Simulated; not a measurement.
**KMgH₃: a line through an energy map**

Aim: follow the energy of KMgH3 (Pm-3m, No. 221; 5 atoms in the cell) along one coordinate, amplitude of mode 10 (633 cm⁻¹), with the other held at equal normal strain along x and y = −4.00 %.

Program: an electronic-structure code. Level of theory: DFT PBEsol, scalar-relativistic, plane waves, PAW. These are calculated values, not measurements.

**1. The system as given**

Symmetry: Pm-3m, No. 221, cubic system. Conventional cell: a = 3.975 Å, b = 3.975 Å, c = 3.975 Å, α = 90.00°, β = 90.00°, γ = 90.00°. K (site symmetry m-3m) is surrounded by 12 H at 2.81 Å. Mg (site symmetry m-3m) has 6 H at 1.99 Å as nearest neighbours. H (site symmetry 4/mmm) has 2 Mg at 1.99 Å and 4 K at 2.81 Å as nearest neighbours.

As a file:

```
CELL_PARAMETERS angstrom
3.97518 0.00000 0.00000
0.00000 3.97518 0.00000
0.00000 0.00000 3.97518
ATOMIC_POSITIONS crystal
K 0.00000 0.00000 0.00000
Mg 0.50000 0.50000 0.50000
H 0.00000 0.50000 0.50000
H 0.50000 0.00000 0.50000
H 0.50000 0.50000 0.00000
```

It is the result of an earlier relaxation at this level (volume 12.56 Å³/atom; gap on the mesh: 2.37 eV).

**2. Plan of the line**

The energy is mapped over a normal mode and a strain (zone-centre modes of the cell shown) (x along [1 0 0], y along [0 1 0], z along [0 0 1] of the conventional cell).

- amplitude of mode 10 (633 cm⁻¹), largest displacement in the unstrained cell: 11 values from −0.225 to 0.225 Å
- equal normal strain along x and y: 7 values from −4.00 to 4.00 %

Nothing else is relaxed (the pattern is fixed in fractional coordinates). Energies count from the relaxed high-symmetry cell. Points are written as (first, second).

The modes come from a phonon run on the reference cell, made beforehand.

The patterns, per unit of each coordinate (Å):

| atom | x1 | y1 | z1 |
| --- | --- | --- | --- |
| K1 | 0.000 | 0.000 | 0.000 |
| Mg2 | 0.000 | 0.000 | 0.000 |
| H3 | 0.000 | 0.000 | 0.000 |
| H4 | 1.000 | 0.000 | 0.000 |
| H5 | -1.000 | 0.000 | 0.000 |

**3. Grid point (−0.225 Å, −4.00 %)**

input.yaml reads:

```yaml
crystal:
  lattice:
    - [3.8161709271, 0.0, 0.0]
    - [0.0, 3.8161709271, 0.0]
    - [0.0, 0.0, 3.9751780491]
  atoms:
    - { symbol: K, position: [0.0, 0.0, 0.0] }
    - { symbol: Mg, position: [0.5, 0.5, 0.5] }
    - { symbol: H, position: [0.0, 0.5, 0.5] }
    - { symbol: H, position: [0.4433987617, 0.0, 0.5] }
    - { symbol: H, position: [0.5566012383, 0.5, 0.0] }
basis:
  ecutwfc: 520.0
kpoints:
  mp_grid: { grid: [8, 8, 8] }
hamiltonian:
  xc: pbesol
scf:
  occupations: { method: gaussian, width: 0.05 }
output:
  forces: true
  stress: true
  eigenvalues: true
```

On the command line:

```sh
> dft run input.yaml --threads 1 --pin off --max-ram 2048MiB --backend cpu --events-out ev --progress --plain --runs-dir out
```

What it wrote (excerpt; [...] marks lines left out):

```text
Warning: RAYON_NUM_THREADS=1 ignored (pool sized by the plan → 1); use --threads N
[...]
Pseudopotentials: kind: paw
Pseudopotential: K, paw, valence charge 9, recommended cutoff 420 eV (normal), K.paw
Pseudopotential: Mg, paw, valence charge 10, recommended cutoff 420 eV (normal), Mg.paw
Pseudopotential: H, paw, valence charge 1, recommended cutoff 420 eV (normal), H.paw
Functional definition: PBEsol
[...]
Crystal: 5 atoms, lattice volume = 57.891 Å³
Basis set: ecut = 520 eV, 1575 PW (Γ), exchange–correlation on 60×60×60 points (8 copies of the dense FFT grid, shifted against one another)
Bands: 16, of which v1, the nominal top of the filled ones, is band 11 counted from 1 (10 counted from 0)
Symmetry: 4 space group operations
Space group: Pmm2 (ITA 25), of the structure as read, at distance tolerance 3.9e-5 Å
k-points: 125 of 512 (time reversal used)
[...]
SCF iter   1: F=—  HF=-3476.276293 eV  |F-HF|=—  |Δ(HF+E_count)|=         —  Δρ=7.21e-3  dr2=2.29e-2  ethr=1.77e-3  ⟨swp⟩=5.6  Hψ=10831  notcnv=0
[...]
SCF iter   6: F=-3476.266812 eV  HF=-3476.266812 eV  |F-HF|=6.39e-10  |Δ(HF+E_count)|=   5.35e-9  Δρ=1.79e-6  dr2=9.16e-10  ethr=9.23e-11  ⟨swp⟩=2.9  Hψ=6925  notcnv=0
[...]
SCF converged after 6 iterations
Free energy (F): -3476.266812 eV
[...]
E sigma→0 (E₀):  -3476.266812 eV
Fermi energy:    5.357124 eV
[...]
--- Forces (eV/Å), atoms counted from 1 ---
  atom   1  K      0.05927771     0.00000000     0.00000000
  atom   2  Mg     0.04089133     0.00000000     0.00000000
  atom   3  H     -0.03182606     0.00000000     0.00000000
  atom   4  H      0.34624415     0.00000000     0.00000000
  atom   5  H     -0.41458968     0.00000000     0.00000000
[...]
--- Stress (GPa, compression-positive) ---
        4.807102       0.000000       0.000000
        0.000000       4.527961       0.000000
        0.000000       0.000000       1.737494
  P = ⅓ Tr σ = 3.6909 GPa (36.909 kbar)
--- Band table (eV; the first three rows and the last of 125) ---
  k-point 0: bands = ["-69.6983", "-36.6498", "-36.6395", "-36.6362", "-24.7347", "-8.2855", "-8.2484", "-8.2397", "-1.9935", "3.2565", "3.5537", "9.6221", "10.2072", "10.2652", "11.9704"]
[...]
```

Wall time 6.2 s (1 thread of Intel Xeon 6975P-C (Granite Rapids), shared host); peak memory 0.49 GiB.

That is 146 meV from the zero.

**4. Grid point (−0.180 Å, −4.00 %)**

input.yaml: that of step 3 with these lines changed.

```diff
@@ -9,4 +9,4 @@
     - { symbol: H, position: [0.0, 0.5, 0.5] }
-    - { symbol: H, position: [0.4433987617, 0.0, 0.5] }
-    - { symbol: H, position: [0.5566012383, 0.5, 0.0] }
+    - { symbol: H, position: [0.4547190094, 0.0, 0.5] }
+    - { symbol: H, position: [0.5452809906, 0.5, 0.0] }
 basis:
```

On the command line:

```sh
> dft run input.yaml --threads 1 --pin off --max-ram 2048MiB --backend cpu --events-out ev --progress --plain --runs-dir out
```

What it wrote (excerpt; [...] marks lines left out):

```text
Warning: RAYON_NUM_THREADS=1 ignored (pool sized by the plan → 1); use --threads N
[...]
Pseudopotentials: kind: paw
Pseudopotential: K, paw, valence charge 9, recommended cutoff 420 eV (normal), K.paw
Pseudopotential: Mg, paw, valence charge 10, recommended cutoff 420 eV (normal), Mg.paw
Pseudopotential: H, paw, valence charge 1, recommended cutoff 420 eV (normal), H.paw
Functional definition: PBEsol
[...]
Crystal: 5 atoms, lattice volume = 57.891 Å³
Basis set: ecut = 520 eV, 1575 PW (Γ), exchange–correlation on 60×60×60 points (8 copies of the dense FFT grid, shifted against one another)
Bands: 16, of which v1, the nominal top of the filled ones, is band 11 counted from 1 (10 counted from 0)
Symmetry: 4 space group operations
Space group: Pmm2 (ITA 25), of the structure as read, at distance tolerance 3.9e-5 Å
k-points: 125 of 512 (time reversal used)
[...]
SCF converged after 6 iterations
Free energy (F): -3476.296200 eV
[...]
E sigma→0 (E₀):  -3476.296200 eV
Fermi energy:    5.332367 eV
[...]
--- Forces (eV/Å), atoms counted from 1 ---
  atom   1  K      0.04723619     0.00000000     0.00000000
  atom   2  Mg     0.03354694     0.00000000     0.00000000
  atom   3  H     -0.02546750     0.00000000     0.00000000
  atom   4  H      0.27268832     0.00000000     0.00000000
  atom   5  H     -0.32800657     0.00000000     0.00000000
[...]
--- Stress (GPa, compression-positive) ---
        4.714008       0.000000       0.000000
        0.000000       4.524513       0.000000
        0.000000       0.000000       1.724954
  P = ⅓ Tr σ = 3.6545 GPa (36.545 kbar)
--- Band table (eV; the first three rows and the last of 125) ---
  k-point 0: bands = ["-69.6899", "-36.6411", "-36.6308", "-36.6287", "-24.7433", "-8.2935", "-8.2533", "-8.2477", "-1.9987", "3.2681", "3.5256", "9.6173", "10.2221", "10.2608", "11.9843"]
[...]
```

Wall time 6 s (1 thread of Intel Xeon 6975P-C (Granite Rapids), shared host); peak memory 0.5 GiB.

Energy on the map's scale: 116 meV.

**5. Grid point (−0.135 Å, −4.00 %)**

input.yaml: that of step 4 with these lines changed.

```diff
@@ -9,4 +9,4 @@
     - { symbol: H, position: [0.0, 0.5, 0.5] }
-    - { symbol: H, position: [0.4547190094, 0.0, 0.5] }
-    - { symbol: H, position: [0.5452809906, 0.5, 0.0] }
+    - { symbol: H, position: [0.466039257, 0.0, 0.5] }
+    - { symbol: H, position: [0.533960743, 0.5, 0.0] }
 basis:
```

On the command line:

```sh
> dft run input.yaml --threads 1 --pin off --max-ram 2048MiB --backend cpu --events-out ev --progress --plain --runs-dir out
```

What it wrote (excerpt; [...] marks lines left out):

```text
Warning: RAYON_NUM_THREADS=1 ignored (pool sized by the plan → 1); use --threads N
[...]
Pseudopotentials: kind: paw
Pseudopotential: K, paw, valence charge 9, recommended cutoff 420 eV (normal), K.paw
Pseudopotential: Mg, paw, valence charge 10, recommended cutoff 420 eV (normal), Mg.paw
Pseudopotential: H, paw, valence charge 1, recommended cutoff 420 eV (normal), H.paw
Functional definition: PBEsol
[...]
Crystal: 5 atoms, lattice volume = 57.891 Å³
Basis set: ecut = 520 eV, 1575 PW (Γ), exchange–correlation on 60×60×60 points (8 copies of the dense FFT grid, shifted against one another)
Bands: 16, of which v1, the nominal top of the filled ones, is band 11 counted from 1 (10 counted from 0)
Symmetry: 4 space group operations
Space group: Pmm2 (ITA 25), of the structure as read, at distance tolerance 3.9e-5 Å
k-points: 125 of 512 (time reversal used)
[...]
SCF converged after 6 iterations
Free energy (F): -3476.318787 eV
[...]
E sigma→0 (E₀):  -3476.318787 eV
Fermi energy:    5.313280 eV
[...]
--- Forces (eV/Å), atoms counted from 1 ---
  atom   1  K      0.03531520     0.00000000     0.00000000
  atom   2  Mg     0.02565700     0.00000000     0.00000000
  atom   3  H     -0.01910508     0.00000000     0.00000000
  atom   4  H      0.20194430     0.00000000     0.00000000
  atom   5  H     -0.24381388     0.00000000     0.00000000
[...]
--- Stress (GPa, compression-positive) ---
        4.636958       0.000000       0.000000
        0.000000       4.525545       0.000000
        0.000000       0.000000       1.718308
  P = ⅓ Tr σ = 3.6269 GPa (36.269 kbar)
--- Band table (eV; the first three rows and the last of 125) ---
  k-point 0: bands = ["-69.6834", "-36.6343", "-36.6241", "-36.6229", "-24.7501", "-8.2998", "-8.2572", "-8.2540", "-2.0029", "3.2761", "3.5052", "9.6134", "10.2348", "10.2574", "11.9905"]
[...]
```

It took 6.4 s on 1 thread of Intel Xeon 6975P-C (Granite Rapids), shared host; peak memory 0.5 GiB.

Energy on the map's scale: 94 meV.

**6. The run at (−0.090 Å, −4.00 %)**

input.yaml: that of step 5 with these lines changed.

```diff
@@ -9,4 +9,4 @@
     - { symbol: H, position: [0.0, 0.5, 0.5] }
-    - { symbol: H, position: [0.466039257, 0.0, 0.5] }
-    - { symbol: H, position: [0.533960743, 0.5, 0.0] }
+    - { symbol: H, position: [0.4773595047, 0.0, 0.5] }
+    - { symbol: H, position: [0.5226404953, 0.5, 0.0] }
 basis:
```

On the command line:

```sh
> dft run input.yaml --threads 1 --pin off --max-ram 2048MiB --backend cpu --events-out ev --progress --plain --runs-dir out
```

What it wrote (excerpt; [...] marks lines left out):

```text
Warning: RAYON_NUM_THREADS=1 ignored (pool sized by the plan → 1); use --threads N
[...]
Pseudopotentials: kind: paw
Pseudopotential: K, paw, valence charge 9, recommended cutoff 420 eV (normal), K.paw
Pseudopotential: Mg, paw, valence charge 10, recommended cutoff 420 eV (normal), Mg.paw
Pseudopotential: H, paw, valence charge 1, recommended cutoff 420 eV (normal), H.paw
Functional definition: PBEsol
[...]
Crystal: 5 atoms, lattice volume = 57.891 Å³
Basis set: ecut = 520 eV, 1575 PW (Γ), exchange–correlation on 60×60×60 points (8 copies of the dense FFT grid, shifted against one another)
Bands: 16, of which v1, the nominal top of the filled ones, is band 11 counted from 1 (10 counted from 0)
Symmetry: 4 space group operations
Space group: Pmm2 (ITA 25), of the structure as read, at distance tolerance 3.9e-5 Å
k-points: 125 of 512 (time reversal used)
[...]
SCF converged after 6 iterations
Free energy (F): -3476.334772 eV
[...]
E sigma→0 (E₀):  -3476.334772 eV
Fermi energy:    5.307116 eV
[...]
--- Forces (eV/Å), atoms counted from 1 ---
  atom   1  K      0.02348901     0.00000000     0.00000000
  atom   2  Mg     0.01734486     0.00000000     0.00000000
  atom   3  H     -0.01273905     0.00000000     0.00000000
  atom   4  H      0.13338289     0.00000000     0.00000000
  atom   5  H     -0.16147984     0.00000000     0.00000000
[...]
--- Stress (GPa, compression-positive) ---
        4.579377       0.000000       0.000000
        0.000000       4.528310       0.000000
        0.000000       0.000000       1.715257
  P = ⅓ Tr σ = 3.6076 GPa (36.076 kbar)
--- Band table (eV; the first three rows and the last of 125) ---
  k-point 0: bands = ["-69.6787", "-36.6294", "-36.6192", "-36.6187", "-24.7550", "-8.3044", "-8.2599", "-8.2585", "-2.0059", "3.2809", "3.4917", "9.6107", "10.2446", "10.2549", "11.9917"]
[...]
```

It took 6.7 s on 1 thread of Intel Xeon 6975P-C (Granite Rapids), shared host; peak memory 0.5 GiB.

That is 78 meV from the zero.

**7. Grid point (−0.045 Å, −4.00 %)**

input.yaml: that of step 6 with these lines changed.

```diff
@@ -9,4 +9,4 @@
     - { symbol: H, position: [0.0, 0.5, 0.5] }
-    - { symbol: H, position: [0.4773595047, 0.0, 0.5] }
-    - { symbol: H, position: [0.5226404953, 0.5, 0.0] }
+    - { symbol: H, position: [0.4886797523, 0.0, 0.5] }
+    - { symbol: H, position: [0.5113202477, 0.5, 0.0] }
 basis:
```

On the command line:

```sh
> dft run input.yaml --threads 1 --pin off --max-ram 2048MiB --backend cpu --events-out ev --progress --plain --runs-dir out
```

What it wrote (excerpt; [...] marks lines left out):

```text
Warning: RAYON_NUM_THREADS=1 ignored (pool sized by the plan → 1); use --threads N
[...]
Pseudopotentials: kind: paw
Pseudopotential: K, paw, valence charge 9, recommended cutoff 420 eV (normal), K.paw
Pseudopotential: Mg, paw, valence charge 10, recommended cutoff 420 eV (normal), Mg.paw
Pseudopotential: H, paw, valence charge 1, recommended cutoff 420 eV (normal), H.paw
Functional definition: PBEsol
[...]
Crystal: 5 atoms, lattice volume = 57.891 Å³
Basis set: ecut = 520 eV, 1575 PW (Γ), exchange–correlation on 60×60×60 points (8 copies of the dense FFT grid, shifted against one another)
Bands: 16, of which v1, the nominal top of the filled ones, is band 11 counted from 1 (10 counted from 0)
Symmetry: 4 space group operations
Space group: Pmm2 (ITA 25), of the structure as read, at distance tolerance 3.9e-5 Å
k-points: 125 of 512 (time reversal used)
[...]
SCF converged after 6 iterations
Free energy (F): -3476.344302 eV
[...]
E sigma→0 (E₀):  -3476.344302 eV
Fermi energy:    5.303552 eV
[...]
--- Forces (eV/Å), atoms counted from 1 ---
  atom   1  K      0.01172548     0.00000000     0.00000000
  atom   2  Mg     0.00874582     0.00000000     0.00000000
  atom   3  H     -0.00637120     0.00000000     0.00000000
  atom   4  H      0.06631388     0.00000000     0.00000000
  atom   5  H     -0.08041632     0.00000000     0.00000000
[...]
--- Stress (GPa, compression-positive) ---
        4.543794       0.000000       0.000000
        0.000000       4.530792       0.000000
        0.000000       0.000000       1.714114
  P = ⅓ Tr σ = 3.5962 GPa (35.962 kbar)
--- Band table (eV; the first three rows and the last of 125) ---
  k-point 0: bands = ["-69.6759", "-36.6265", "-36.6163", "-36.6162", "-24.7579", "-8.3071", "-8.2616", "-8.2612", "-2.0077", "3.2833", "3.4842", "9.6090", "10.2508", "10.2534", "11.9909"]
[...]
```

Wall time 6.6 s (1 thread of Intel Xeon 6975P-C (Granite Rapids), shared host); peak memory 0.5 GiB.

Energy on the map's scale: 68 meV.

**8. Results**

| amplitude of mode 10 (633 cm⁻¹), largest displacement in the unstrained cell (Å) | step | energy (meV) | slope (meV per Å) | pressure (GPa) | band gap on the k-mesh (eV) | largest force on an atom (eV/Å) |
| --- | --- | --- | --- | --- | --- | --- |
| −0.225 | 3 | 146 | −730 | 3.691 | 2.551 | 0.41 |
| −0.180 | 4 | 116 | −577 | 3.654 | 2.593 | 0.33 |
| −0.135 | 5 | 94 | −428 | 3.627 | 2.625 | 0.24 |
| −0.090 | 6 | 78 | −283 | 3.608 | 2.633 | 0.16 |
| −0.045 | 7 | 68 | −141 | 3.596 | 2.637 | 0.08 |
| 0.000 | – | 65 | 0 | 3.592 | 2.639 | 0.00 |
| 0.045 | – | 68 | 141 | 3.596 | 2.637 | 0.08 |
| 0.090 | – | 78 | 283 | 3.608 | 2.633 | 0.16 |
| 0.135 | – | 94 | 428 | 3.627 | 2.625 | 0.24 |
| 0.180 | – | 116 | 577 | 3.654 | 2.593 | 0.33 |
| 0.225 | – | 146 | 730 | 3.691 | 2.551 | 0.41 |

Energies count from the relaxed high-symmetry cell. Rows without a step come from runs not printed here or follow by symmetry. Slopes come from the forces and the stress, not from differences of energies.

**Reading.** The lowest point of the line is at 0.000 Å, 65 meV from the zero. A fit to energies and slopes at the lowest point and its two neighbours puts the minimum at 0.0000 Å, with a curvature of about 3100 meV per Å². The highest point, at −0.225 Å, lies 81 meV above the lowest. This is one cut through a surface in two coordinates; the map's lowest point lies off it. With the other coordinates free, the energies away from the reference would be the same or lower.
